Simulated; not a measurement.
# NaCu: a trial structure relaxed, part 2 of 2

The task: take a trial cell of NaCu to zero force and stress.

DFT PBE, scalar-relativistic, plane waves, PAW. Earlier steps stand in the parts before.

## 4. A run with other settings

The input, input.yaml:

```yaml
crystal:
  lattice:
    - [2.8157461311, 0.0, 0.0]
    - [0.0, 2.8157461311, 0.0]
    - [0.0, 0.0, 4.5954235474]
  atoms:
    - { symbol: Na, position: [0.0, 0.0, 0.0] }
    - { symbol: Cu, position: [0.5, 0.5, 0.5] }
basis:
  ecutwfc: 420
kpoints:
  mp_grid: { grid: [1, 1, 1] }
hamiltonian:
  xc: pbe
scf:
  occupations: { method: gaussian, width: 0.1 }
  max_iter: 50
output:
  forces: true
  eigenvalues: true
  stress: true
```

Run with:

```console
> dft run input.yaml --threads 1 --pin off --max-ram 2048MiB --backend cpu --events-out ev --progress --plain --runs-dir out
```

What it wrote, shortened:

```text
Warning: RAYON_NUM_THREADS=1 ignored (pool sized by the plan → 1); use --threads N
[...]
Pseudopotentials: kind: paw
Pseudopotential: Na, paw, valence charge 9, recommended cutoff 420 eV (normal), Na.paw
Pseudopotential: Cu, paw, valence charge 19, recommended cutoff 420 eV (normal), Cu.paw
Functional definition: PBE
[...]
Crystal: 2 atoms, lattice volume = 36.434 Å³
Basis set: ecut = 420 eV, 707 PW (Γ), exchange–correlation on 40×40×64 points (8 copies of the dense FFT grid, shifted against one another)
Bands: 18, of which v1, the nominal top of the filled ones, is band 14 counted from 1 (13 counted from 0)
Symmetry: 16 space group operations
Space group: P4/mmm (ITA 123), of the structure as read, at distance tolerance 3.3e-5 Å
k-points: 1
[...]
SCF iter   1: F=—  HF=-8116.817908 eV  |F-HF|=—  |Δ(HF+E_count)|=         —  Δρ=3.95e-2  dr2=4.46e-1  ethr=1.77e-3  ⟨swp⟩=4.0  Hψ=79  notcnv=0
[...]
SCF iter   7: F=-8116.701483 eV  HF=-8116.701483 eV  |F-HF|=4.85e-9  |Δ(HF+E_count)|=   1.63e-8  Δρ=5.58e-6  dr2=7.01e-9  ethr=3.57e-10  ⟨swp⟩=5.0  Hψ=79  notcnv=0
[...]
SCF converged after 7 iterations
Free energy (F): -8116.701483 eV
[...]
E sigma→0 (E₀):  -8116.701483 eV
Fermi energy:    7.822087 eV
[...]
--- Forces (eV/Å), atoms counted from 1 ---
  atom   1  Na    -0.00000000    -0.00000000     0.00000000
  atom   2  Cu     0.00000000     0.00000000    -0.00000000
[...]
--- Stress (GPa, compression-positive) ---
       -9.274122       0.000000      -0.000000
        0.000000      -9.274122      -0.000000
       -0.000000      -0.000000     -16.012914
  P = ⅓ Tr σ = -11.5204 GPa (-115.204 kbar)
--- Band table (eV) ---
  k-point 0: bands = ["-103.5297", "-61.2567", "-60.7645", "-60.7645", "-44.8370", "-16.7606", "-16.6472", "-16.6472", "1.7865", "5.2475", "5.6752", "6.3797", "6.3797", "6.9804", "8.6638", "10.8716", "19.8621", "20.2628"]
```

Wall time 0.39 s (1 thread of Arm Neoverse V2, shared host); peak memory 0.24 GiB.

## 5. Can this result be trusted?

The run converged and reported no error. That alone doesn't make the input a sound one.

In the input, kpoints.mp_grid.grid is [1, 1, 1]. Band dispersion is ignored when only one k-point is used.

The way back: set kpoints.mp_grid.grid to [18, 18, 14].

| run | ending | energy change | pressure (GPa) | gap (eV) | force (eV/Å) | cycles | time |
| --- | --- | --- | --- | --- | --- | --- | --- |
| step 3 | converged | 0 | 0.0 | 0.00 | 0.00 | - | 2.5 min |
| altered | converged | -2.91 eV/atom | -11.5 | 1.68 | 0.00 | 7 | 0.39 s |

Changing the k-point mesh moves the energy by -2.91 eV/atom, and the pressure goes from 0.0 to -11.5 GPa and a gap of 1.68 eV opens on the mesh. Sampling errors of the energy have no fixed sign. A gap read on a mesh depends on which points the mesh holds, and a coarse mesh shifts the density too.

## 6. Outcome

This closing draws on all 2 parts. Changes of volume or cell count from the first structure of part 1.

| quantity | value |
| --- | --- |
| symmetry at the end (tolerance 0.05 Å) | space group P4/mmm (No. 123) |
| conventional cell | a = 2.816 Å, b = 2.816 Å, c = 4.595 Å, α = 90.00°, β = 90.00°, γ = 90.00° |
| volume | 18.22 Å³/atom |
| energy over the elements | +0.36 eV/atom |
| gap on the mesh | none (metal) |

**Reading.** The space group P4/mmm (No. 123) is kept, and the volume per atom grows by 4.2 % from the first guess. The formation energy is positive, so the separate elements lie lower. No finished test with a distortion of lower symmetry is shown, so the end may be a saddle point.
